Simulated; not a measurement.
# Rb2H6Pt: normal modes, part 2 of 2

This session takes Rb2H6Pt and sets out to relax the cell and compute the harmonic modes.

DFT PBE, scalar-relativistic, plane waves, PAW. The steps go on from the part before.

### 5 The undisturbed cell

Contents of input.yaml:

```yaml
crystal:
  lattice:
    - [0.0, 4.3067111982, 4.3067111982]
    - [4.3067111982, 0.0, 4.3067111982]
    - [4.3067111982, 4.3067111982, 0.0]
  atoms:
    - { symbol: Rb, position: [0.75, 0.75, 0.75] }
    - { symbol: Rb, position: [0.25, 0.25, 0.25] }
    - { symbol: H, position: [0.808112422, 0.808112422, 0.191887578] }
    - { symbol: H, position: [0.191887578, 0.808112422, 0.191887578] }
    - { symbol: H, position: [0.808112422, 0.191887578, 0.191887578] }
    - { symbol: H, position: [0.191887578, 0.191887578, 0.808112422] }
    - { symbol: H, position: [0.808112422, 0.191887578, 0.808112422] }
    - { symbol: H, position: [0.191887578, 0.808112422, 0.808112422] }
    - { symbol: Pt, position: [0.0, 0.0, 0.0] }
basis:
  ecutwfc: 420
kpoints:
  mp_grid: { grid: [6, 6, 6] }
hamiltonian:
  xc: pbe
scf:
  occupations: { method: gaussian, width: 0.05 }
output:
  forces: true
  stress: true
  eigenvalues: true
```

Started as:

```console
> dft run input.yaml --threads 2 --pin off --max-ram 5120MiB --backend cpu --events-out ev --progress --plain --runs-dir out
```

The log of the run:

```text
Warning: RAYON_NUM_THREADS=2 ignored (pool sized by the plan → 2); use --threads N
Engine: dft, aarch64-unknown-linux-gnu
Pseudopotentials: kind: paw
Pseudopotential: Rb, paw, valence charge 9, recommended cutoff 420 eV (normal), Rb.paw
Pseudopotential: H, paw, valence charge 1, recommended cutoff 420 eV (normal), H.paw
Pseudopotential: Pt, paw, valence charge 18, recommended cutoff 420 eV (normal), Pt.paw
Functional definition: PBE
  parameter kappa = 0.804
  parameter beta = 0.06672455060314922
  exchange = pbe_x(kappa = kappa, mu = beta*pi^2/3)
  correlation = pbe_c(beta = beta)
Crystal: 9 atoms, lattice volume = 159.760 Å³
Basis set: ecut = 420 eV, 3119 PW (Γ), exchange–correlation on 90×90×90 points (8 copies of the dense FFT grid, shifted against one another)
Bands: 30, of which v1, the nominal top of the filled ones, is band 21 counted from 1 (20 counted from 0)
Symmetry: 48 space group operations
Space group: Fm-3m (ITA 225), of the structure as read, at distance tolerance 5.4e-5 Å
k-points: 16 of 216
Non-local potential: Rb, projectors of the file, l = 0: 3, l = 1: 2, l = 2: 2
Non-local potential: H, projectors of the file, l = 0: 2, l = 1: 1
Non-local potential: Pt, projectors of the file, l = 0: 3, l = 1: 2, l = 2: 2, l = 3: 1
PAW form: soft (Blöchl's): semilocal exchange-correlation on the pseudo side does not see the compensation charge
PAW one-centre angular grid: Rb, 110 points (default); XC on 64 Gauss nodes
PAW one-centre angular grid: H, 110 points (default); XC on 64 Gauss nodes
PAW one-centre angular grid: Pt, 590 points (default); XC on 64 Gauss nodes
Initial density: superposition of atomic densities (neutral atoms: chi_scale 0, normalization atom), corrected by the library's trained network
Initial wavefunctions: pseudopotential atomic-orbital guess
Functional: x = pbe(κ = 0.804, μ = 0.2195149727645171), c = pbe(β = 0.06672455060314922)
SCF iter   1: F=—  HF=-19156.516213 eV  |F-HF|=—  |Δ(HF+E_count)|=         —  Δρ=2.11e-3  dr2=7.14e-3  ethr=1.77e-3  ⟨swp⟩=6.9  Hψ=2352  notcnv=0  defer=3
preconditioner: auto → Resta (q_TF=auto, 2.184 Å⁻¹)  ε∞=2.8  [insulator: Δε(μ)=4.093 eV  Ē_g=11.846 eV  σ=0.050 eV  W_gap=1.00  n_scr=26 (ndim 8)  ℏωp=16.1 eV  f_vac=0.163  D(μ)=0.00/eV (n_scr^D=0)  ε∞_Penn≈2.8]
SCF iter   2: F=—  HF=-19156.518601 eV  |F-HF|=—  |Δ(HF+E_count)|=   2.39e-3  Δρ=1.00e-3  dr2=1.26e-3  ethr=1.70e-5  ⟨swp⟩=2.0  Hψ=805  notcnv=0  defer=36
SCF iter   3: F=—  HF=-19156.519368 eV  |F-HF|=—  |Δ(HF+E_count)|=   7.67e-4  Δρ=5.53e-4  dr2=3.74e-4  ethr=2.99e-6  ⟨swp⟩=2.1  Hψ=549  notcnv=0  defer=12
automatic band count: iteration 3 solves 28 bands in place of 30: the levels show a gap, and the empty bands left out lie too high to hold charge; the band table lists the bands solved (type scf.n_extra_bands for more)
SCF iter   4: F=—  HF=-19156.519847 eV  |F-HF|=—  |Δ(HF+E_count)|=   4.79e-4  Δρ=2.46e-4  dr2=7.19e-5  ethr=8.91e-7  ⟨swp⟩=2.2  Hψ=556  notcnv=0  defer=12
SCF iter   5: F=—  HF=-19156.520052 eV  |F-HF|=—  |Δ(HF+E_count)|=   2.05e-4  Δρ=5.33e-5  dr2=3.36e-6  ethr=1.71e-7  ⟨swp⟩=2.0  Hψ=640  notcnv=0  defer=12
SCF iter   6: F=-19156.520058 eV  HF=-19156.520058 eV  |F-HF|=8.28e-8  |Δ(HF+E_count)|=   5.94e-6  Δρ=5.96e-6  dr2=5.26e-8  ethr=2.38e-10  ⟨swp⟩=8.4  Hψ=2376  notcnv=0
SCF 1 converged in 6 iterations: F = -19156.520058 eV  dr2 = 5.26e-8
SCF converged after 6 iterations
Free energy (F): -19156.520058 eV
Harris-Foulkes:  -19156.520058 eV  (|F-HF|=8.28e-8)
Internal energy: -19156.520058 eV  (E = F + TS)
E sigma→0 (E₀):  -19156.520058 eV
Fermi energy:    3.501192 eV
--- Per-component energies (eV) ---
  E_band       = -666.713354
  E_kinetic    = 1102.213857
  E_local      = -4928.187583  (includes V_loc(G=0)·N_el)
  E_nonlocal   = 548.808159
  E_hartree    = 1811.599570
  E_xc         = -578.922079
  E_vxc        = -648.896768  (∫ρ·V_xc dr)
  E_paw        = -14691.031045  (= ΣΔE_a)
  E_vpaw       = -363.847565  (= ΣTr[D̂ρ^β])
  E_aug_tail   = -0.006966  (compensation charges beyond the density's cutoff)
  E_ewald      = -2420.993971
  E_smearing   = -0.000000  (= −TS)
  E_closure    = -0.000000  (closes the sum)
  Σ components = -19156.520058   (vs F -19156.520058, Δ=0.00e0)
--- Forces (eV/Å), atoms counted from 1 ---
  atom   1  Rb    -0.00000000    -0.00000000    -0.00000000
  atom   2  Rb    -0.00000000     0.00000000     0.00000000
  atom   3  H     -0.00000000    -0.00000000    -0.00124248
  atom   4  H     -0.00000000     0.00124248     0.00000000
  atom   5  H      0.00124248     0.00000000     0.00000000
  atom   6  H      0.00000000    -0.00000000     0.00124248
  atom   7  H      0.00000000    -0.00124248     0.00000000
  atom   8  H     -0.00124248    -0.00000000     0.00000000
  atom   9  Pt     0.00000000    -0.00000000    -0.00000000
  max |Σ_I F_I| component: 3.27e-17 eV/Å
--- Stress (GPa, compression-positive) ---
        0.014430      -0.000000      -0.000000
       -0.000000       0.014430       0.000000
       -0.000000       0.000000       0.014430
  P = ⅓ Tr σ = 0.0144 GPa (0.144 kbar)
--- Band table (eV; the first three rows and the last of 16) ---
  k-point 0: bands = ["-95.0462", "-49.2224", "-49.2224", "-49.2224", "-23.0916", "-23.0574", "-7.2878", "-7.2878", "-7.2878", "-7.1099", "-7.1099", "-7.1099", "-3.1711", "-2.2941", "-2.2941", "0.8779", "0.8779", "0.8779", "1.1970", "1.1970", "1.1970", "6.3826", "7.1337", "7.1337", "10.3338", "10.3338", "10.3338", "10.6354"]
  k-point 1: bands = ["-95.0462", "-49.2224", "-49.2224", "-49.2224", "-23.0892", "-23.0596", "-7.2840", "-7.2779", "-7.2779", "-7.1427", "-7.1243", "-7.1243", "-3.0775", "-2.2925", "-2.2925", "0.8566", "0.8738", "0.8738", "1.1037", "1.2512", "1.2512", "6.7544", "7.0760", "7.0760", "9.5250", "10.0282", "10.3183", "10.3183"]
  k-point 2: bands = ["-95.0462", "-49.2224", "-49.2224", "-49.2224", "-23.0827", "-23.0656", "-7.2792", "-7.2497", "-7.2497", "-7.2026", "-7.1616", "-7.1616", "-2.8877", "-2.2890", "-2.2890", "0.8146", "0.8669", "0.8669", "0.9359", "1.3616", "1.3616", "6.9862", "6.9862", "7.5276", "8.5577", "9.4592", "9.8222", "9.8222"]
  k-point 15: bands = ["-95.0462", "-49.2224", "-49.2224", "-49.2224", "-23.0767", "-23.0711", "-7.4285", "-7.3554", "-7.2768", "-7.1522", "-7.0816", "-7.0672", "-2.6872", "-2.3052", "-2.2669", "0.7795", "0.7895", "0.8592", "1.0405", "1.3150", "1.4342", "5.7671", "7.5612", "8.0758", "8.5516", "9.2570", "9.4845", "10.2265"]
```

Run time: 3.1 s. Hardware: 2 threads of Arm Neoverse V1, shared host; peak memory 0.44 GiB.

Reference values: F = -19156.5201 eV; pressure 0.01 GPa; largest force 0.001 eV/Å; gap on the mesh 4.09 eV.

### 6 Variant: ecutrho_ratio 12

Changes to input.yaml since step 5:

```diff
@@ -17,2 +17,3 @@
   ecutwfc: 420
+  ecutrho_ratio: 12
 kpoints:
@@ -25,3 +26,3 @@
   forces: true
+  eigenvalues: true
   stress: true
-  eigenvalues: true
```

Started as:

```console
> dft run input.yaml --threads 2 --pin off --max-ram 5120MiB --backend cpu --events-out ev --progress --plain --runs-dir out
```

The log of the run:

```text
Warning: RAYON_NUM_THREADS=2 ignored (pool sized by the plan → 2); use --threads N
Engine: dft, aarch64-unknown-linux-gnu
Pseudopotentials: kind: paw
Pseudopotential: Rb, paw, valence charge 9, recommended cutoff 420 eV (normal), Rb.paw
Pseudopotential: H, paw, valence charge 1, recommended cutoff 420 eV (normal), H.paw
Pseudopotential: Pt, paw, valence charge 18, recommended cutoff 420 eV (normal), Pt.paw
Functional definition: PBE
  parameter kappa = 0.804
  parameter beta = 0.06672455060314922
  exchange = pbe_x(kappa = kappa, mu = beta*pi^2/3)
  correlation = pbe_c(beta = beta)
Crystal: 9 atoms, lattice volume = 159.760 Å³
Basis set: ecut = 420 eV, 3119 PW (Γ), exchange–correlation on 144×144×144 points (8 copies of the dense FFT grid, shifted against one another)
Bands: 30, of which v1, the nominal top of the filled ones, is band 21 counted from 1 (20 counted from 0)
Symmetry: 48 space group operations
Space group: Fm-3m (ITA 225), of the structure as read, at distance tolerance 5.4e-5 Å
k-points: 16 of 216
Non-local potential: Rb, projectors of the file, l = 0: 3, l = 1: 2, l = 2: 2
Non-local potential: H, projectors of the file, l = 0: 2, l = 1: 1
Non-local potential: Pt, projectors of the file, l = 0: 3, l = 1: 2, l = 2: 2, l = 3: 1
PAW form: soft (Blöchl's): semilocal exchange-correlation on the pseudo side does not see the compensation charge
PAW one-centre angular grid: Rb, 110 points (default); XC on 64 Gauss nodes
PAW one-centre angular grid: H, 110 points (default); XC on 64 Gauss nodes
PAW one-centre angular grid: Pt, 590 points (default); XC on 64 Gauss nodes
Initial density: superposition of atomic densities (neutral atoms: chi_scale 0, normalization atom), corrected by the library's trained network
Initial wavefunctions: pseudopotential atomic-orbital guess
Functional: x = pbe(κ = 0.804, μ = 0.2195149727645171), c = pbe(β = 0.06672455060314922)
SCF iter   1: F=—  HF=-19156.516384 eV  |F-HF|=—  |Δ(HF+E_count)|=         —  Δρ=2.15e-3  dr2=7.15e-3  ethr=1.77e-3  ⟨swp⟩=6.9  Hψ=2352  notcnv=0  defer=3
preconditioner: auto → Resta (q_TF=auto, 2.184 Å⁻¹)  ε∞=2.8  [insulator: Δε(μ)=4.093 eV  Ē_g=11.846 eV  σ=0.050 eV  W_gap=1.00  n_scr=26 (ndim 8)  ℏωp=16.1 eV  f_vac=0.165  D(μ)=0.00/eV (n_scr^D=0)  ε∞_Penn≈2.8]
SCF iter   2: F=—  HF=-19156.518657 eV  |F-HF|=—  |Δ(HF+E_count)|=   2.27e-3  Δρ=1.02e-3  dr2=1.26e-3  ethr=1.70e-5  ⟨swp⟩=2.0  Hψ=807  notcnv=0  defer=37
SCF iter   3: F=—  HF=-19156.519381 eV  |F-HF|=—  |Δ(HF+E_count)|=   7.25e-4  Δρ=5.64e-4  dr2=3.74e-4  ethr=3.00e-6  ⟨swp⟩=2.1  Hψ=548  notcnv=0  defer=12
automatic band count: iteration 3 solves 28 bands in place of 30: the levels show a gap, and the empty bands left out lie too high to hold charge; the band table lists the bands solved (type scf.n_extra_bands for more)
SCF iter   4: F=—  HF=-19156.519852 eV  |F-HF|=—  |Δ(HF+E_count)|=   4.70e-4  Δρ=2.52e-4  dr2=7.21e-5  ethr=8.91e-7  ⟨swp⟩=2.2  Hψ=556  notcnv=0  defer=12
SCF iter   5: F=—  HF=-19156.520046 eV  |F-HF|=—  |Δ(HF+E_count)|=   1.94e-4  Δρ=5.45e-5  dr2=3.36e-6  ethr=1.72e-7  ⟨swp⟩=2.0  Hψ=640  notcnv=0  defer=12
SCF iter   6: F=-19156.520051 eV  HF=-19156.520051 eV  |F-HF|=7.99e-8  |Δ(HF+E_count)|=   5.73e-6  Δρ=6.09e-6  dr2=5.26e-8  ethr=2.38e-10  ⟨swp⟩=8.4  Hψ=2374  notcnv=0
SCF 1 converged in 6 iterations: F = -19156.520051 eV  dr2 = 5.26e-8
SCF converged after 6 iterations
Free energy (F): -19156.520051 eV
Harris-Foulkes:  -19156.520051 eV  (|F-HF|=7.99e-8)
Internal energy: -19156.520051 eV  (E = F + TS)
E sigma→0 (E₀):  -19156.520051 eV
Fermi energy:    3.501194 eV
--- Per-component energies (eV) ---
  E_band       = -666.713346
  E_kinetic    = 1102.213864
  E_local      = -4928.194575  (includes V_loc(G=0)·N_el)
  E_nonlocal   = 548.808164
  E_hartree    = 1811.599591
  E_xc         = -578.922083
  E_vxc        = -648.896771  (∫ρ·V_xc dr)
  E_paw        = -14691.031045  (= ΣΔE_a)
  E_vpaw       = -363.847563  (= ΣTr[D̂ρ^β])
  E_aug_tail   = 0.000003  (compensation charges beyond the density's cutoff)
  E_ewald      = -2420.993971
  E_smearing   = -0.000000  (= −TS)
  E_closure    = -0.000000  (closes the sum)
  Σ components = -19156.520051   (vs F -19156.520051, Δ=0.00e0)
--- Forces (eV/Å), atoms counted from 1 ---
  atom   1  Rb    -0.00000000    -0.00000000     0.00000000
  atom   2  Rb    -0.00000000    -0.00000000    -0.00000000
  atom   3  H      0.00000000     0.00000000    -0.00124347
  atom   4  H     -0.00000000     0.00124347    -0.00000000
  atom   5  H      0.00124347     0.00000000     0.00000000
  atom   6  H      0.00000000    -0.00000000     0.00124347
  atom   7  H      0.00000000    -0.00124347     0.00000000
  atom   8  H     -0.00124347    -0.00000000    -0.00000000
  atom   9  Pt     0.00000000    -0.00000000     0.00000000
  max |Σ_I F_I| component: 2.61e-17 eV/Å
--- Stress (GPa, compression-positive) ---
        0.014431       0.000000       0.000000
        0.000000       0.014431       0.000000
        0.000000      -0.000000       0.014431
  P = ⅓ Tr σ = 0.0144 GPa (0.144 kbar)
--- Band table (eV; the first three rows and the last of 16) ---
  k-point 0: bands = ["-95.0462", "-49.2224", "-49.2224", "-49.2224", "-23.0916", "-23.0574", "-7.2878", "-7.2878", "-7.2878", "-7.1099", "-7.1099", "-7.1099", "-3.1711", "-2.2941", "-2.2941", "0.8779", "0.8779", "0.8779", "1.1970", "1.1970", "1.1970", "6.3826", "7.1337", "7.1337", "10.3338", "10.3338", "10.3338", "10.6354"]
  k-point 1: bands = ["-95.0462", "-49.2224", "-49.2224", "-49.2224", "-23.0892", "-23.0596", "-7.2840", "-7.2779", "-7.2779", "-7.1427", "-7.1243", "-7.1243", "-3.0775", "-2.2925", "-2.2925", "0.8566", "0.8738", "0.8738", "1.1037", "1.2512", "1.2512", "6.7544", "7.0760", "7.0760", "9.5250", "10.0282", "10.3183", "10.3183"]
  k-point 2: bands = ["-95.0462", "-49.2224", "-49.2224", "-49.2224", "-23.0827", "-23.0656", "-7.2792", "-7.2497", "-7.2497", "-7.2026", "-7.1616", "-7.1616", "-2.8877", "-2.2890", "-2.2890", "0.8146", "0.8669", "0.8669", "0.9359", "1.3616", "1.3616", "6.9862", "6.9862", "7.5276", "8.5578", "9.4592", "9.8222", "9.8222"]
  k-point 15: bands = ["-95.0462", "-49.2224", "-49.2224", "-49.2224", "-23.0767", "-23.0711", "-7.4285", "-7.3554", "-7.2768", "-7.1522", "-7.0816", "-7.0672", "-2.6872", "-2.3052", "-2.2669", "0.7795", "0.7895", "0.8592", "1.0405", "1.3150", "1.4342", "5.7671", "7.5612", "8.0758", "8.5516", "9.2570", "9.4845", "10.2265"]
```

Run time: 4.3 s. Hardware: 2 threads of Arm Neoverse V1, shared host; peak memory 0.71 GiB.

```
    run     ending  energy change  pressure (GPa)  gap (eV)  force (eV/Å)  cycles   time
 step 5  converged              0             0.0      4.09          0.00       6  3.1 s
variant  converged   0.0 meV/atom             0.0      4.09          0.00       6  4.3 s
```

Changing the numerical grids hardly moves the energy: 0.0 meV/atom. Cost: 4.3 s against 3.1 s.

### 7 Zone-centre phonons by finite displacements

Changes to input.yaml since step 5:

```diff
@@ -24,4 +24,8 @@
 output:
-  forces: true
-  stress: true
   eigenvalues: true
+phonons:
+  method: fd
+  supercell: [1, 1, 1]
+  amplitude: 0.02
+  eigenvectors: true
+  dielectric: false
```

Started as:

```console
> dft run input.yaml --threads 2 --pin off --max-ram 5120MiB --backend cpu --events-out ev --progress --plain --runs-dir out
```

The log of the run, cut to the lines that bear on the results:

```text
Warning: RAYON_NUM_THREADS=2 ignored (pool sized by the plan → 2); use --threads N
[...]
Pseudopotentials: kind: paw
Pseudopotential: Rb, paw, valence charge 9, recommended cutoff 420 eV (normal), Rb.paw
Pseudopotential: H, paw, valence charge 1, recommended cutoff 420 eV (normal), H.paw
Pseudopotential: Pt, paw, valence charge 18, recommended cutoff 420 eV (normal), Pt.paw
Functional definition: PBE
[...]
Crystal: 9 atoms, lattice volume = 159.760 Å³
Basis set: ecut = 420 eV, 3119 PW (Γ), exchange–correlation on 90×90×90 points (8 copies of the dense FFT grid, shifted against one another)
Bands: 30, of which v1, the nominal top of the filled ones, is band 21 counted from 1 (20 counted from 0)
Symmetry: 48 space group operations
k-points: 16 of 216
[...]
SCF iter   1: F=—  HF=-19156.516213 eV  |F-HF|=—  |Δ(HF+E_count)|=         —  Δρ=2.11e-3  dr2=7.14e-3  ethr=1.77e-3  ⟨swp⟩=6.9  Hψ=2352  notcnv=0  defer=3
[...]
  atom   7  H      0.00000000    -0.00122783     0.00000000
  atom   8  H     -0.00122783    -0.00000000    -0.00000000
[...]
--- Band table (eV; the first three rows and the last of 16) ---
[...]
--- Phonons: 5 displaced members + reference (amplitude 0.02 Å, Σ member SCF iterations 39) ---
  symmetry images taken by strict's conditions (phonons.symmetry_images: auto; settled by no image being taken that strict refuses)
  ASR residual: 4.987e-4 → 0.000e0 eV/Å²; symmetrization residual: 1.817e-4 eV/Å²
  largest component of a force at the reference: 1.2e-3 eV/Å
  ASR residual per site (eV/Å²): 1.73e-4 1.73e-4 3.79e-4 3.79e-4 3.79e-4 3.79e-4 3.79e-4 3.79e-4 4.99e-4
  Γ frequencies (cm⁻¹): 0.00 0.00 0.00 71.74 71.74 71.74 76.10 76.10 76.10 304.53 304.53 304.53 770.40 770.40 770.40 790.53 790.53 790.53 843.01 843.01 843.01 1681.90 1681.90 1681.90 2063.73 2063.73 2072.40
  density of states and harmonic sums: on the 13×13×13 q-mesh, interpolated from the force constants of a 1×1×1 supercell (no non-analytic term)
  largest difference from the sums on the solved wave vectors: F 7.89e-1 eV, S 1.05e-3 and C_V 2.58e-4 eV/K
[...]
```

Run time: 38 s. Hardware: 2 threads of Arm Neoverse V1, shared host; peak memory 0.59 GiB.

The modes, lowest first (cm⁻¹, without the LO–TO term): 1: 0, 2: 0, 3: 0, 4: 72, 5: 72, 6: 72, 7: 76, 8: 76, 9: 76, 10: 305, 11: 305, 12: 305, 13: 770, 14: 770, 15: 770, 16: 791, 17: 791, 18: 791, 19: 843, 20: 843, 21: 843, 22: 1682, 23: 1682, 24: 1682, 25: 2064, 26: 2064, 27: 2072. Three modes near zero are the rigid translations.

### 8 What came out

What follows sums up all 2 parts. Changes of volume or cell count from the first structure of part 1.

| quantity | value |
| --- | --- |
| relaxed cell (conventional) | a = 8.613 Å, b = 8.613 Å, c = 8.613 Å, α = 90.00°, β = 90.00°, γ = 90.00° |
| space group (0.01 Å) | Fm-3m (No. 225) |
| volume | 17.75 Å³/atom |
| formation energy (elements from runs with the same settings, not shown) | -0.40 eV/atom |
| modes | 27 from 0 to 2072 cm⁻¹ |
| step 4, run with xc_grid 2, occupations.width 0.01, eigensolver.kind davidson (against step 3) | 0.0 meV/atom |
| step 6, run with ecutrho_ratio 12 (against step 5) | 0.0 meV/atom |

In words: The cell grew by 3.3 % in volume on relaxing. No mode of this cell is imaginary beyond 10 cm⁻¹; other wave vectors were not probed. Spin-orbit coupling is left out, which matters for the bands of Pt.
